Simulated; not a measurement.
# AlGeH₄NO: one molecule under many settings

Aim: run AlGeH₄NO under a spread of inputs, and see what each costs and gives.

Computed with an electronic-structure code, Gaussian basis. Level: the settings change from run to run.

### 1 The geometry

An earlier PBE0-D4 in a triple-zeta def2 set relaxation fixed the geometry.

SMILES `[NH2][Al]1[O][GeH2]1`, 8 atoms, charge 0, spin multiplicity 1.

Atoms are counted from 1 here; the program's logs count them from 0.

Bond lengths: N1–Al2 1.753 Å, N1–H5 1.008 Å, N1–H6 1.006 Å, Al2–O3 1.703 Å, Al2–Ge4 2.320 Å, O3–Ge4 1.877 Å, Ge4–H7 1.545 Å, Ge4–H8 1.545 Å. Angles: Al2–N1–H5 124.7°, Al2–N1–H6 124.6°, H5–N1–H6 110.7°, N1–Al2–O3 138.4°, N1–Al2–Ge4 168.6°, O3–Al2–Ge4 53.0°, Al2–O3–Ge4 80.6°, Al2–Ge4–O3 46.4°, Al2–Ge4–H7 125.9°, Al2–Ge4–H8 125.9°, O3–Ge4–H7 110.3°, O3–Ge4–H8 110.3°, H7–Ge4–H8 107.4°.

### 2 B97/x2c-TZVPPall

This run has atoms shaken by 0.15 Å.

in.yaml

```yaml
crystal:
  periodic: [false, false, false]
  atoms:
    - {symbol: N, position_ang: [-0.726154, 2.061831, -0.211686]}
    - {symbol: Al, position_ang: [-0.337404, 0.390963, 0.059793]}
    - {symbol: O, position_ang: [1.113260, -0.310359, 1.110185]}
    - {symbol: Ge, position_ang: [0.453330, -1.944192, -0.070434]}
    - {symbol: H, position_ang: [-0.111903, 2.914455, 0.081387]}
    - {symbol: H, position_ang: [-1.683964, 2.220866, -0.996670]}
    - {symbol: H, position_ang: [1.503546, -2.332302, -0.627702]}
    - {symbol: H, position_ang: [-0.092759, -2.722716, 1.574430]}
basis:
  gaussian: {orbitals: x2c-TZVPPall}
hamiltonian: {xc: {name: B97}}
output: {forces: true}
```

The run is started by

```console
> dft run in.yaml --threads 2 --pin off --events-out ev --progress --plain --max-ram 4352MiB
```

Standard output (excerpt; [...] marks lines left out):

```text
Functional definition: B97
  name "B97"
  cite "Becke, J. Chem. Phys. 107, 8554 (1997) doi:10.1063/1.475007"
[...]
      + integral(e_c_pw_opposite_spin*poly(b97_u_opposite, cos0, cos1, cos2))
1245 factors; their error is unknown
[...]
mean field -67319.15449025 eV, -2473.9332969550 hartree, gradient 2.1e-5 eV, S^2 0.000000; 0 other end points of the search recorded, 0 dependent functions left out
[...]
reference -67319.15451844 eV, -2473.9332979909 hartree; 32, 32 occupied and 176, 176 virtual orbitals, 1245 factors
Total energy: -67319.15451844 eV, -2473.9332979909 hartree
Relativity: scalar
Atom 0 at    -0.726154     2.061831    -0.211686 Å, force    -2.853793     2.259467    -2.589621 eV/Å
Atom 1 at    -0.337404     0.390963     0.059793 Å, force     3.674689    -2.135513     2.164437 eV/Å
Atom 2 at     1.113260    -0.310359     1.110185 Å, force    -3.100303     0.139425    -3.180577 eV/Å
Atom 3 at     0.453330    -1.944192    -0.070434 Å, force    -8.016908     4.440429     8.073303 eV/Å
Atom 4 at    -0.111903     2.914455     0.081387 Å, force    -2.069891    -1.974015    -1.122905 eV/Å
Atom 5 at    -1.683964     2.220866    -0.996670 Å, force     4.249911     0.126256     3.353530 eV/Å
Atom 6 at     1.503546    -2.332302    -0.627702 Å, force     7.409422    -3.269876    -3.987088 eV/Å
Atom 7 at    -0.092759    -2.722716     1.574430 Å, force     0.706872     0.413827    -2.711078 eV/Å
Dipole moment:    -0.560549     0.303704    -0.678314 e Å
```

Wall time 14 s (2 threads of Arm Neoverse V1, shared host); peak memory 0.59 GiB.

Largest force 12.213 eV/Å, dipole 4.47 D.

### 3 wPBEh/pcseg-2

Options: unrestricted orbitals, a grid of angular degree 47, high accuracy, the search for lower states set to full.

in.yaml

```yaml
crystal:
  periodic: [false, false, false]
  atoms:
    - {symbol: N, position_ang: [-0.813823, 1.982214, -0.419702]}
    - {symbol: Al, position_ang: [-0.130828, 0.407182, -0.067008]}
    - {symbol: O, position_ang: [1.100682, -0.259858, 0.902314]}
    - {symbol: Ge, position_ang: [0.457736, -1.830309, 0.101229]}
    - {symbol: H, position_ang: [-0.498559, 2.848303, -0.012389]}
    - {symbol: H, position_ang: [-1.575235, 2.145554, -1.057341]}
    - {symbol: H, position_ang: [1.588085, -2.531762, -0.683922]}
    - {symbol: H, position_ang: [-0.035857, -2.818526, 1.181018]}
basis:
  gaussian: {orbitals: pcseg-2, final_grid: {core_spheres: 20, valence_spheres: 16, degree: 47}}
magnetization: {spin_polarized: true, initial_magnetization: 0}
hamiltonian: {xc: {name: wPBEh}}
accuracy: high
scf: {lower_state_search: full}
output: {forces: true}
```

The command is unchanged.

Standard output (excerpt; [...] marks lines left out):

```text
Functional definition: wPBEh
  name "wPBEh"
  cite "Heyd, Scuseria & Ernzerhof, J. Chem. Phys. 118, 8207 (2003) doi:10.1063/1.1564060"
  cite "Krukau, Vydrov, Izmaylov & Scuseria, J. Chem. Phys. 125, 224106 (2006) doi:10.1063/1.2404663"
  cite "Heyd & Scuseria, J. Chem. Phys. 120, 7274 (2004) doi:10.1063/1.1668634"
  cite "Ernzerhof & Perdew, J. Chem. Phys. 109, 3313 (1998) doi:10.1063/1.476928"
  cite "Perdew, Burke & Ernzerhof, Phys. Rev. Lett. 77, 3865 (1996) doi:10.1103/PhysRevLett.77.3865"
  parent pbe
[...]
3384 factors; integrals over basis functions are off by at most 2.0e-8 eV
115 factors; integrals over basis functions are off by at most 1.7e-9 eV
[...]
mean field -66708.17685563 eV, -2451.4802830180 hartree, gradient 3.6e-8 eV, S^2 0.000000; 1 other end points of the search recorded, 0 dependent functions left out
[...]
reference -66708.17686073 eV, -2451.4802832056 hartree; 32, 32 occupied and 161, 161 virtual orbitals, 3384 factors
Total energy: -66708.17686073 eV, -2451.4802832056 hartree
Atom 0 at    -0.813823     1.982214    -0.419702 Å, force    -0.012327     0.028554    -0.006240 eV/Å
Atom 1 at    -0.130828     0.407182    -0.067008 Å, force     0.028235    -0.018405     0.021066 eV/Å
Atom 2 at     1.100682    -0.259858     0.902314 Å, force    -0.022317     0.054455    -0.010478 eV/Å
Atom 3 at     0.457736    -1.830309     0.101229 Å, force     0.005600    -0.080243    -0.007819 eV/Å
Atom 4 at    -0.498559     2.848303    -0.012389 Å, force    -0.022882    -0.026180    -0.023872 eV/Å
Atom 5 at    -1.575235     2.145554    -1.057341 Å, force     0.033199     0.014413     0.031124 eV/Å
Atom 6 at     1.588085    -2.531762    -0.683922 Å, force    -0.016173     0.011753     0.010841 eV/Å
Atom 7 at    -0.035857    -2.818526     1.181018 Å, force     0.006664     0.015652    -0.014622 eV/Å
Dipole moment:    -0.442610     0.354799    -0.330664 e Å
```

Wall time 46 s (2 threads of Arm Neoverse V1, shared host); peak memory 1.4 GiB.

Largest force 0.081 eV/Å, dipole 3.15 D, ⟨S²⟩ 0.000.

### 4 revPBE0/ANO-RCC-VTZP

Options: atoms shaken by 0.08 Å, D3(BJ) with three-body dispersion, high accuracy, the search for lower states set to light.

in.yaml

```yaml
crystal:
  periodic: [false, false, false]
  atoms:
    - {symbol: N, position_ang: [-0.822297, 2.046343, -0.560188]}
    - {symbol: Al, position_ang: [-0.116857, 0.154748, 0.026420]}
    - {symbol: O, position_ang: [1.061440, -0.383452, 0.916450]}
    - {symbol: Ge, position_ang: [0.352462, -1.738158, 0.133463]}
    - {symbol: H, position_ang: [-0.511385, 2.919399, -0.120479]}
    - {symbol: H, position_ang: [-1.461735, 2.100599, -1.167921]}
    - {symbol: H, position_ang: [1.499470, -2.367513, -0.714807]}
    - {symbol: H, position_ang: [-0.106260, -2.824144, 1.193104]}
basis:
  gaussian: {orbitals: ANO-RCC-VTZP}
hamiltonian: {xc: {name: revPBE0}, dispersion: d3bjatm}
accuracy: high
scf: {lower_state_search: light}
```

Same command.

Standard output (excerpt; [...] marks lines left out):

```text
Functional definition: revPBE0
  name "revPBE0"
  cite "Zhang & Yang, Phys. Rev. Lett. 80, 890 (1998) doi:10.1103/PhysRevLett.80.890"
  cite "Adamo & Barone, J. Chem. Phys. 110, 6158 (1999) doi:10.1063/1.478522"
  cite "Perdew, Burke & Ernzerhof, Phys. Rev. Lett. 77, 3865 (1996) doi:10.1103/PhysRevLett.77.3865"
[...]
3638 factors; integrals over basis functions are off by at most 4.5e-9 eV
[...]
mean field -67318.64826059 eV, -2473.9146933582 hartree, gradient 1.4e-8 eV, S^2 0.000000; 0 other end points of the search recorded, 0 dependent functions left out
reference -67318.64826709 eV, -2473.9146935968 hartree; 32, 32 occupied and 161, 161 virtual orbitals, 3638 factors
Total energy: -67318.94483963 eV, -2473.9255924368 hartree
Relativity: scalar
```

It took 2 min on 2 threads of Arm Neoverse V1, shared host; peak memory 1.2 GiB.

### 5 BLYP/aug-cc-pVTZ

Set apart from the defaults: D3(BJ) with three-body dispersion, relativity set to scalar.

in.yaml

```yaml
crystal:
  periodic: [false, false, false]
  atoms:
    - {symbol: N, position_ang: [-0.813823, 1.982214, -0.419702]}
    - {symbol: Al, position_ang: [-0.130828, 0.407182, -0.067008]}
    - {symbol: O, position_ang: [1.100682, -0.259858, 0.902314]}
    - {symbol: Ge, position_ang: [0.457736, -1.830309, 0.101229]}
    - {symbol: H, position_ang: [-0.498559, 2.848303, -0.012389]}
    - {symbol: H, position_ang: [-1.575235, 2.145554, -1.057341]}
    - {symbol: H, position_ang: [1.588085, -2.531762, -0.683922]}
    - {symbol: H, position_ang: [-0.035857, -2.818526, 1.181018]}
basis:
  gaussian: {orbitals: aug-cc-pVTZ}
hamiltonian: {xc: {name: BLYP}, dispersion: d3bjatm, pseudopotentials: {relativity: scalar}}
```

Same command.

Standard output:

```text
Functional definition: BLYP
  name "BLYP"
  cite "Becke, Phys. Rev. A 38, 3098 (1988) doi:10.1103/PhysRevA.38.3098"
  cite "Lee, Yang & Parr, Phys. Rev. B 37, 785 (1988) doi:10.1103/PhysRevB.37.785"
  parameter beta = 0.0042
  parameter a = 0.04918
  parameter b = 0.132
  parameter c = 0.2533
  parameter d = 0.349
  exchange = b88_x(beta = beta)
  correlation = lyp_c(a = a, b = b, c = c, d = d)
1467 factors; their error is unknown
mean field evaluation 1: about -67178.2841 eV, gradient 1.2e2 eV
mean field evaluation 2: about -66937.4809 eV, gradient 2.5e2 eV
mean field evaluation 4: about -67199.8159 eV, gradient 3.7e1 eV
mean field evaluation 8: about -67202.3528 eV, gradient 7.8e-1 eV
mean field evaluation 16: about -67202.3202 eV, gradient 2.8e-4 eV
mean field -67202.32017182 eV, -2469.6397149457 hartree, gradient 5.7e-5 eV, S^2 0.000000; 0 other end points of the search recorded, 0 dependent functions left out
reference -67202.32061061 eV, -2469.6397310709 hartree; 32, 32 occupied and 261, 261 virtual orbitals, 1467 factors
Total energy: -67202.63069997 eV, -2469.6511266447 hartree
Relativity: scalar
```

It took 8.5 s on 2 threads of Arm Neoverse V1, shared host; peak memory 0.46 GiB.

### 6 r2SCANh/def2-SVP

Options: atoms shaken by 0.03 Å, a grid of angular degree 23, the search for lower states set to light.

in.yaml

```yaml
crystal:
  periodic: [false, false, false]
  atoms:
    - {symbol: N, position_ang: [-0.785648, 2.013526, -0.394508]}
    - {symbol: Al, position_ang: [-0.102236, 0.408551, -0.080937]}
    - {symbol: O, position_ang: [1.105080, -0.306659, 0.915126]}
    - {symbol: Ge, position_ang: [0.450622, -1.874207, 0.117831]}
    - {symbol: H, position_ang: [-0.468868, 2.871974, 0.021484]}
    - {symbol: H, position_ang: [-1.544000, 2.164423, -1.122290]}
    - {symbol: H, position_ang: [1.583495, -2.534521, -0.692120]}
    - {symbol: H, position_ang: [-0.037948, -2.806665, 1.196527]}
basis:
  gaussian: {orbitals: def2-SVP, final_grid: {core_spheres: 8, valence_spheres: 7, degree: 23}}
hamiltonian: {xc: {name: r2SCANh}}
scf: {lower_state_search: light}
```

Launched as before.

Standard output (excerpt; [...] marks lines left out):

```text
Functional definition: r2SCANh
  name "r2SCANh"
  cite "Bursch, Neugebauer, Ehlert & Grimme, J. Chem. Phys. 156, 134105 (2022) doi:10.1063/5.0086040"
  cite "Furness, Kaplan, Ning, Perdew & Sun, J. Phys. Chem. Lett. 11, 8208 (2020) doi:10.1021/acs.jpclett.0c02405"
  cite "Furness, Kaplan, Ning, Perdew & Sun, J. Phys. Chem. Lett. 11, 9248 (2020) doi:10.1021/acs.jpclett.0c03077"
  parent r2scan
[...]
949 factors; integrals over basis functions are off by at most 1.4e-3 eV
[...]
mean field -66703.45300708 eV, -2451.3066847857 hartree, gradient 2.5e-5 eV, S^2 0.000000; 0 other end points of the search recorded, 0 dependent functions left out
reference -66703.45301682 eV, -2451.3066851438 hartree; 32, 32 occupied and 66, 66 virtual orbitals, 949 factors
Total energy: -66703.45301682 eV, -2451.3066851438 hartree
```

Run time: 2.2 s. Hardware: 2 threads of Arm Neoverse V1, shared host.

(Continued in part 2 of 2.)
